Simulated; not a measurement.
# C₆H₁₆F₂N₂Zr: single points with varied inputs, part 2 of 2

Gaussian basis; the settings change from run to run.

## 6. CAM-B3LYP/def2-TZVP

Set apart from the defaults: charge +1, multiplicity 2, atoms shaken by 0.03 Å, high accuracy, the search for lower states set to light.

The input, in.yaml:

```yaml
crystal:
  periodic: [false, false, false]
  atoms:
    - {symbol: C, position_ang: [-1.425933, -2.349813, -0.749295]}
    - {symbol: C, position_ang: [-2.493291, -1.568723, -0.014106]}
    - {symbol: C, position_ang: [-2.620058, -2.050669, 1.448270]}
    - {symbol: N, position_ang: [-2.133601, -0.126390, -0.017041]}
    - {symbol: Zr, position_ang: [-0.603241, 0.836939, -0.926967]}
    - {symbol: F, position_ang: [-1.049446, 2.692753, -0.986027]}
    - {symbol: F, position_ang: [-0.230715, 0.163750, -2.652885]}
    - {symbol: N, position_ang: [1.028501, 0.484921, 0.204171]}
    - {symbol: C, position_ang: [2.324538, 1.036126, 0.035244]}
    - {symbol: C, position_ang: [2.814547, 1.900797, 1.268244]}
    - {symbol: C, position_ang: [2.405969, 1.941334, -1.229982]}
    - {symbol: H, position_ang: [-0.478068, -2.223132, -0.358485]}
    - {symbol: H, position_ang: [-1.379621, -2.030051, -1.830016]}
    - {symbol: H, position_ang: [-1.765985, -3.439921, -0.764527]}
    - {symbol: H, position_ang: [-3.451250, -1.753278, -0.506421]}
    - {symbol: H, position_ang: [-3.373442, -1.523008, 2.034565]}
    - {symbol: H, position_ang: [-1.640524, -2.017814, 1.958621]}
    - {symbol: H, position_ang: [-2.943684, -3.141913, 1.465835]}
    - {symbol: H, position_ang: [-2.836038, 0.358064, 0.545861]}
    - {symbol: H, position_ang: [0.898169, -0.012121, 1.141490]}
    - {symbol: H, position_ang: [3.000981, 0.191936, -0.092283]}
    - {symbol: H, position_ang: [2.739283, 1.267249, 2.167655]}
    - {symbol: H, position_ang: [3.845086, 2.206405, 1.158133]}
    - {symbol: H, position_ang: [2.138935, 2.771929, 1.357917]}
    - {symbol: H, position_ang: [1.701599, 2.717134, -1.117630]}
    - {symbol: H, position_ang: [2.036006, 1.266672, -2.081866]}
    - {symbol: H, position_ang: [3.383560, 2.237859, -1.398705]}
basis:
  gaussian: {orbitals: def2-TZVP}
total_charge: 1
magnetization: {spin_polarized: true, initial_magnetization: 1}
hamiltonian: {xc: {name: CAM-B3LYP}}
accuracy: high
scf: {lower_state_search: light}
```

The run is started by

```bash
$ dft run in.yaml --threads 10 --pin off --events-out ev --progress --plain --max-ram 110592MiB --backend cuda --devices 0, --max-vram 75GiB
```

Standard output:

```text
Functional definition: CAM-B3LYP
  name "CAM-B3LYP"
  cite "Yanai, Tew & Handy, Chem. Phys. Lett. 393, 51 (2004) doi:10.1016/j.cplett.2004.06.011"
  cite "Iikura, Tsuneda, Yanai & Hirao, J. Chem. Phys. 115, 3540 (2001) doi:10.1063/1.1383587"
  cite "Becke, Phys. Rev. A 38, 3098 (1988) doi:10.1103/PhysRevA.38.3098"
  cite "Lee, Yang & Parr, Phys. Rev. B 37, 785 (1988) doi:10.1103/PhysRevB.37.785"
  cite "Vosko, Wilk & Nusair, Can. J. Phys. 58, 1200 (1980) doi:10.1139/p80-159"
  parameter alpha = 0.19
  parameter beta = 0.46
  parameter omega = 0.33/bohr
  parameter ac = 0.81
  # Exact exchange under (alpha + beta erf(omega r))/r, Becke's under what is left of 1/r.
  exchange = (1 - alpha - beta)*b88_x + beta*b88_x_sr(omega) + alpha*exact_x + beta*exact_x_lr(omega)
  correlation = (1 - ac)*vwn5_c + ac*lyp_c
8550 factors; integrals over basis functions are off by at most 2.4e-7 eV
1111 factors; integrals over basis functions are off by at most 2.6e-9 eV
mean field evaluation 1: about -16145.8569 eV, gradient 8.6e1 eV
mean field evaluation 2: about -16112.5103 eV, gradient 1.3e2 eV
mean field evaluation 4: about -16173.5950 eV, gradient 8.8e0 eV
mean field evaluation 8: about -16174.0118 eV, gradient 7.8e-1 eV
mean field evaluation 16: about -16174.0457 eV, gradient 8.0e-2 eV
mean field evaluation 32: about -16174.0460 eV, gradient 8.0e-5 eV
mean field -16174.04604285 eV, -594.3852289125 hartree, gradient 7.8e-8 eV, S^2 0.755398; 2 other end points of the search recorded, 0 dependent functions left out
reference -16174.04607775 eV, -594.3852301950 hartree; 48, 47 occupied and 398, 399 virtual orbitals, 8550 factors
Total energy: -16174.04607775 eV, -594.3852301950 hartree
```

Wall time 11 s (1 × H100 with 10 threads of AMD EPYC 7R13, shared host); peak host memory 2.2 GiB.

⟨S²⟩ 0.755.

## 7. wB97M-V/def2-TZVPP

Set apart from the defaults: the search for lower states set to off.

The input, in.yaml:

```yaml
crystal:
  periodic: [false, false, false]
  atoms:
    - {symbol: C, position_ang: [-1.454045, -2.350253, -0.774179]}
    - {symbol: C, position_ang: [-2.490449, -1.555116, 0.001404]}
    - {symbol: C, position_ang: [-2.619483, -2.065440, 1.428736]}
    - {symbol: N, position_ang: [-2.135884, -0.144145, -0.017194]}
    - {symbol: Zr, position_ang: [-0.624524, 0.843110, -0.931433]}
    - {symbol: F, position_ang: [-1.063679, 2.715754, -0.937693]}
    - {symbol: F, position_ang: [-0.262344, 0.185232, -2.710027]}
    - {symbol: N, position_ang: [0.998387, 0.515843, 0.248216]}
    - {symbol: C, position_ang: [2.340984, 1.038817, 0.051359]}
    - {symbol: C, position_ang: [2.806208, 1.841040, 1.257376]}
    - {symbol: C, position_ang: [2.373600, 1.885150, -1.211586]}
    - {symbol: H, position_ang: [-0.463974, -2.242142, -0.315920]}
    - {symbol: H, position_ang: [-1.390694, -2.022678, -1.815313]}
    - {symbol: H, position_ang: [-1.701300, -3.413269, -0.775819]}
    - {symbol: H, position_ang: [-3.461193, -1.693062, -0.497723]}
    - {symbol: H, position_ang: [-3.363857, -1.490527, 1.985881]}
    - {symbol: H, position_ang: [-1.663079, -1.976624, 1.951411]}
    - {symbol: H, position_ang: [-2.926051, -3.114658, 1.443183]}
    - {symbol: H, position_ang: [-2.803945, 0.403762, 0.516461]}
    - {symbol: H, position_ang: [0.933532, -0.022113, 1.103175]}
    - {symbol: H, position_ang: [3.040951, 0.201260, -0.091800]}
    - {symbol: H, position_ang: [2.780303, 1.231828, 2.164886]}
    - {symbol: H, position_ang: [3.831050, 2.197702, 1.122025]}
    - {symbol: H, position_ang: [2.153979, 2.705092, 1.410850]}
    - {symbol: H, position_ang: [1.707088, 2.750823, -1.115524]}
    - {symbol: H, position_ang: [2.081306, 1.303528, -2.092109]}
    - {symbol: H, position_ang: [3.377122, 2.271096, -1.398645]}
basis:
  gaussian: {orbitals: def2-TZVPP}
hamiltonian: {xc: {name: wB97M-V}}
scf: {lower_state_search: off}
output: {forces: true}
```

The command is unchanged.

Standard output:

```text
Functional definition: wB97M-V
  name "wB97M-V"
  cite "Mardirossian & Head-Gordon, J. Chem. Phys. 144, 214110 (2016) doi:10.1063/1.4952647"
  cite "Becke, J. Chem. Phys. 107, 8554 (1997) doi:10.1063/1.475007"
  cite "Vydrov & Van Voorhis, J. Chem. Phys. 133, 244103 (2010) doi:10.1063/1.3521275"
  # Of w^i u^j: cxij and so on, Table III.
  parameter omega = 0.3/bohr
  parameter cx = 0.15
  parameter cx01 = 1.007
  parameter cx10 = 0.259
  parameter css00 = 0.443
  parameter css04 = -1.437
  parameter css10 = -4.535
  parameter css20 = -3.390
  parameter css43 = 4.278
  parameter cos00 = 1.000
  parameter cos10 = 1.358
  parameter cos20 = 2.924
  parameter cos21 = -8.812
  parameter cos60 = -1.390
  parameter cos61 = 9.142
  parameter b = 6.0
  parameter c = 0.01
  gx(w, u) = 1 - cx + cx01*u + cx10*w
  gss(w, u) = css00 + css04*u^4 + css10*w + css20*w^2 + css43*w^4*u^3
  gos(w, u) = cos00 + cos10*w + (cos20 + cos21*u)*w^2 + (cos60 + cos61*u)*w^6
  exchange = spin_sum(e_x_unif_sr(omega)*gx(b97_w, b97_u_x)) + cx*exact_x_sr(omega) + exact_x_lr(omega)
  correlation = spin_sum(e_c_pw_mod_same_spin*gss(b97_w, b97_u_same))
      + integral(e_c_pw_mod_opposite_spin*gos(b97_w_opposite, b97_u_opposite)) + vv10(b, c)
these checks for a lower state are left out or cut short: stability, starts, cluster_reference, orbital_swaps, neighbouring_geometries, increment
2976 factors; their error is unknown
772 factors; integrals over basis functions are off by at most 8.2e-6 eV
mean field evaluation 1: about -16163.0742 eV, gradient 1.0e2 eV
mean field evaluation 2: about -16156.6140 eV, gradient 1.2e2 eV
mean field evaluation 4: about -16182.5494 eV, gradient 3.8e0 eV
mean field evaluation 8: about -16182.6008 eV, gradient 1.7e-1 eV
mean field evaluation 16: about -16182.5796 eV, gradient 6.1e-4 eV
mean field -16182.57956736 eV, -594.6988301542 hartree, gradient 6.5e-6 eV, S^2 0.000000; 0 other end points of the search recorded, 0 dependent functions left out
the calculation of the forces begins
reference -16182.57967247 eV, -594.6988340166 hartree; 48, 48 occupied and 542, 542 virtual orbitals, 2976 factors
Total energy: -16182.57967247 eV, -594.6988340166 hartree
Atom 0 at    -1.454045    -2.350253    -0.774179 Å, force     0.118157    -0.090700    -0.090429 eV/Å
Atom 1 at    -2.490449    -1.555116     0.001404 Å, force    -0.256515    -0.157514    -0.065906 eV/Å
Atom 2 at    -2.619483    -2.065440     1.428736 Å, force    -0.021583    -0.078752     0.154410 eV/Å
Atom 3 at    -2.135884    -0.144145    -0.017194 Å, force    -0.025157     0.211100     0.023710 eV/Å
Atom 4 at    -0.624524     0.843110    -0.931433 Å, force     0.031859     0.023222    -0.039703 eV/Å
Atom 5 at    -1.063679     2.715754    -0.937693 Å, force    -0.023270     0.057051    -0.005723 eV/Å
Atom 6 at    -0.262344     0.185232    -2.710027 Å, force     0.003457    -0.017375    -0.060916 eV/Å
Atom 7 at     0.998387     0.515843     0.248216 Å, force    -0.131233    -0.090483     0.097005 eV/Å
Atom 8 at     2.340984     1.038817     0.051359 Å, force     0.277261    -0.143105    -0.006857 eV/Å
Atom 9 at     2.806208     1.841040     1.257376 Å, force     0.069312     0.092644     0.128982 eV/Å
Atom 10 at     2.373600     1.885150    -1.211586 Å, force     0.003048     0.091987    -0.145833 eV/Å
Atom 11 at    -0.463974    -2.242142    -0.315920 Å, force    -0.048586     0.003052    -0.011204 eV/Å
Atom 12 at    -1.390694    -2.022678    -1.815313 Å, force    -0.007724    -0.011742     0.059248 eV/Å
Atom 13 at    -1.701300    -3.413269    -0.775819 Å, force     0.019282     0.067786    -0.000262 eV/Å
Atom 14 at    -3.461193    -1.693062    -0.497723 Å, force     0.087882     0.004726     0.046218 eV/Å
Atom 15 at    -3.363857    -1.490527     1.985881 Å, force     0.052573    -0.032027    -0.041329 eV/Å
Atom 16 at    -1.663079    -1.976624     1.951411 Å, force    -0.048505    -0.000915    -0.037711 eV/Å
Atom 17 at    -2.926051    -3.114658     1.443183 Å, force     0.024781     0.071850     0.000422 eV/Å
Atom 18 at    -2.803945     0.403762     0.516461 Å, force     0.003747    -0.017454    -0.005800 eV/Å
Atom 19 at     0.933532    -0.022113     1.103175 Å, force     0.008116     0.010534    -0.007005 eV/Å
Atom 20 at     3.040951     0.201260    -0.091800 Å, force    -0.053702     0.081872     0.011314 eV/Å
Atom 21 at     2.780303     1.231828     2.164886 Å, force    -0.004884     0.038393    -0.063979 eV/Å
Atom 22 at     3.831050     2.197702     1.122025 Å, force    -0.073825    -0.021943     0.007793 eV/Å
Atom 23 at     2.153979     2.705092     1.410850 Å, force     0.033532    -0.053083    -0.015743 eV/Å
Atom 24 at     1.707088     2.750823    -1.115524 Å, force     0.022765    -0.043336     0.007494 eV/Å
Atom 25 at     2.081306     1.303528    -2.092109 Å, force     0.009420     0.026523     0.051542 eV/Å
Atom 26 at     3.377122     2.271096    -1.398645 Å, force    -0.070207    -0.022312     0.010259 eV/Å
Dipole moment:    -0.001291    -0.365645     0.456538 e Å
Checks for a lower state left out: stability, starts, cluster_reference, orbital_swaps, neighbouring_geometries, increment
```

Wall time 4.4 s (1 × H100 with 10 threads of AMD EPYC 7R13, shared host); peak host memory 1.4 GiB.

Largest force 0.312 eV/Å, dipole 2.81 D.

## 8. MP2/def2-SVP

Set apart from the defaults: a grid of angular degree 11, correlated electrons set to all, high accuracy.

Edit in.yaml of step 7 so:

```diff
@@ -31,5 +31,5 @@
 basis:
-  gaussian: {orbitals: def2-TZVPP}
-hamiltonian: {xc: {name: wB97M-V}}
-scf: {lower_state_search: off}
-output: {forces: true}
+  gaussian: {orbitals: def2-SVP, final_grid: {core_spheres: 5, valence_spheres: 4, degree: 11}}
+hamiltonian: {xc: {name: HF}}
+correlation: {method: mp2, electrons: all}
+accuracy: high
```

The run is started by

```bash
$ dft run in.yaml --threads 10 --pin off --events-out ev --progress --plain --max-ram 110592MiB --backend cpu
```

Standard output:

```text
Functional definition: HF
  name "HF"
  cite "Fock, Z. Phys. 61, 126 (1930) doi:10.1007/BF01340294"
  parent pbe
  exchange = exact_x
  correlation = 0
6394 factors; integrals over basis functions are off by at most 2.8e-8 eV
mean field evaluation 1: about -16062.1894 eV, gradient 6.7e1 eV
mean field evaluation 2: about -16062.4865 eV, gradient 6.7e1 eV
mean field evaluation 4: about -16072.6248 eV, gradient 6.4e0 eV
mean field evaluation 8: about -16072.7794 eV, gradient 5.2e-1 eV
mean field evaluation 16: about -16072.7801 eV, gradient 1.6e-8 eV
mean field -16072.78011695 eV, -590.6637747764 hartree, gradient 2.2e-8 eV, S^2 0.000000; 0 other end points of the search recorded, 0 dependent functions left out
reference -16072.78011695 eV, -590.6637747764 hartree; 48, 48 occupied and 203, 203 virtual orbitals, 6394 factors
second order -50.88363703 eV of doubles, -0.00000000 eV of singles
Total energy: -16123.66375398 eV, -592.5337139469 hartree
```

It took 13 s on 10 threads of AMD EPYC 7R13, shared host; peak memory 2.5 GiB.

## 9. wPBEh/def2-mTZVPP

This run has finite nuclei.

Edit in.yaml of step 8 so:

```diff
@@ -31,5 +31,3 @@
 basis:
-  gaussian: {orbitals: def2-SVP, final_grid: {core_spheres: 5, valence_spheres: 4, degree: 11}}
-hamiltonian: {xc: {name: HF}}
-correlation: {method: mp2, electrons: all}
-accuracy: high
+  gaussian: {orbitals: def2-mTZVPP, nuclear_model: gaussian}
+hamiltonian: {xc: {name: wPBEh}}
```

The run is started by

```bash
$ dft run in.yaml --threads 10 --pin off --events-out ev --progress --plain --max-ram 110592MiB --backend cuda --devices 0, --max-vram 75GiB
```

Standard output:

```text
Functional definition: wPBEh
  name "wPBEh"
  cite "Heyd, Scuseria & Ernzerhof, J. Chem. Phys. 118, 8207 (2003) doi:10.1063/1.1564060"
  cite "Krukau, Vydrov, Izmaylov & Scuseria, J. Chem. Phys. 125, 224106 (2006) doi:10.1063/1.2404663"
  cite "Heyd & Scuseria, J. Chem. Phys. 120, 7274 (2004) doi:10.1063/1.1668634"
  cite "Ernzerhof & Perdew, J. Chem. Phys. 109, 3313 (1998) doi:10.1063/1.476928"
  cite "Perdew, Burke & Ernzerhof, Phys. Rev. Lett. 77, 3865 (1996) doi:10.1103/PhysRevLett.77.3865"
  parent pbe
  parameter a = 0.25
  parameter omega = 0.11/bohr
  exchange = wpbe_x - a*pbe_x_sr(omega) + a*exact_x_sr(omega)
  correlation = pbe_c
3050 factors; their error is unknown
194 factors; integrals over basis functions are off by at most 4.2e-7 eV
mean field evaluation 1: about -16144.9071 eV, gradient 1.2e2 eV
mean field evaluation 2: about -16033.7586 eV, gradient 2.5e2 eV
mean field evaluation 4: about -16173.7554 eV, gradient 1.5e1 eV
mean field evaluation 8: about -16174.2155 eV, gradient 1.4e-1 eV
mean field evaluation 16: about -16174.2399 eV, gradient 8.0e-4 eV
mean field -16174.23986548 eV, -594.3923517630 hartree, gradient 6.3e-5 eV, S^2 0.000000; 0 other end points of the search recorded, 0 dependent functions left out
reference -16174.23995144 eV, -594.3923549217 hartree; 48, 48 occupied and 275, 275 virtual orbitals, 3050 factors
Total energy: -16174.23995144 eV, -594.3923549217 hartree
```

It took 2 s on 1 × H100 with 10 threads of AMD EPYC 7R13, shared host; peak host memory 0.95 GiB.

## 10. The runs in one table

```tsv
level	charge	multiplicity	geometry	functions	energy (eV)	time
wB97X/def2-TZVP	0	3	relaxed, point charge	446	-16182.229	32 s
PBE-QIDH/def2-TZVPD	0	1	relaxed	560	-16169.885	6.5 s
LC-wPBE/def2-mTZVP	0	1	relaxed	271	-16180.883	4.6 s
BLYP/def2-mTZVPP	0	1	relaxed	323	-16185.320	6 s
CAM-B3LYP/def2-TZVP	1	2	shaken	446	-16174.046	11 s
wB97M-V/def2-TZVPP	0	1	relaxed	590	-16182.580	4.4 s
MP2/def2-SVP	0	1	relaxed	251	-16123.664	13 s
wPBEh/def2-mTZVPP	0	1	relaxed	323	-16174.240	2 s
```

## 11. Results

This closing draws on all 2 parts.

| quantity | value |
| --- | --- |
| runs | 8 |
| quickest | wPBEh/def2-mTZVPP, 2 s |
| slowest | wB97X/def2-TZVP, 32 s |
| spread of total energies, same state and geometry | 61.7 eV |
| dipole, same state and geometry | 2.81 to 2.99 D |

**Reading.** Run time spans a factor of 16, from wPBEh/def2-mTZVPP to wB97X/def2-TZVP. The jobs differ in tasks and options as well as level. Total energies at one charge and spin differ by 62 eV between levels, so only differences within one level mean anything. At the PBE0-D4/def2-TZVP geometry and in the same state, runs without warnings or point charges leave forces up to 1.06 eV/Å (BLYP/def2-mTZVPP). At that geometry and state the dipole changes by 7 % between the lowest and highest value.
